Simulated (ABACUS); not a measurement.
The system is AgB2.

```
Ag B
1.0
     3.00000    0.00000    0.00000
    -1.50000    2.59808    0.00000
     0.00000    0.00000    3.24000
Ag B
1 2
Cartesian
  0.0000 0.0000 0.0000
  1.5000 0.8660 1.6200
  0.0000 1.7321 1.6200
```

```yaml
Program: ABACUS 3.10.1
Task: single point
Functional: PBE
Potentials_or_basis: PseudoDojo NC SR 0.4.1 PBE standard
Cutoff: 1116 eV
Density_cutoff: 4463 eV
Basis: plane waves
k_mesh: 10 × 10 × 8
Occupations: fermi-dirac, width 0.05 eV
Spin: no spin polarisation
```

On this cell: pressure 54.2 GPa; largest force under 0.003 eV/Å; band gap on the k mesh none (metal or under the smearing width).

The same run follows on a disturbed copy (atoms moved at random, drawn with an rms of 0.05 Å):

```
CELL_PARAMETERS angstrom
3.00000 0.00000 0.00000
-1.50000 2.59808 0.00000
0.00000 0.00000 3.24000
ATOMIC_POSITIONS crystal
Ag 0.03604 0.03052 0.99187
B 0.65631 0.32991 0.49486
B 0.31545 0.66017 0.50955
```

**Question.** What does the disturbed cell give?

**Answer.** The energy (extrapolated to zero smearing) moves by +14.2 meV/atom; pressure 55.2 GPa; largest force 0.737 eV/Å; band gap on the k mesh none (metal or under the smearing width).

Forces in eV/Å, atoms in the order of the input:
```
Ag  -0.224 -0.230  0.634
B    0.219  0.122  0.095
B    0.006  0.108 -0.729
```

Stress tensor (GPa, compression positive):
```
43.64  1.36 -0.57
 1.36 42.70 -0.66
-0.57 -0.66 79.41
```

Caveats: the pressure on the cell as given is tens of GPa (some runs).

Run times: of two timed runs behind this (PBE single point; inputs of 3 atoms), the shorter took 15 s of wall time and the longer 83 s, on 4 MPI ranks of Intel Xeon Platinum 8259CL (Skylake/Cascade Lake). Launch command: `OMP_NUM_THREADS=1 mpirun -np 4 abacus > log`. The hosts were shared with other jobs.
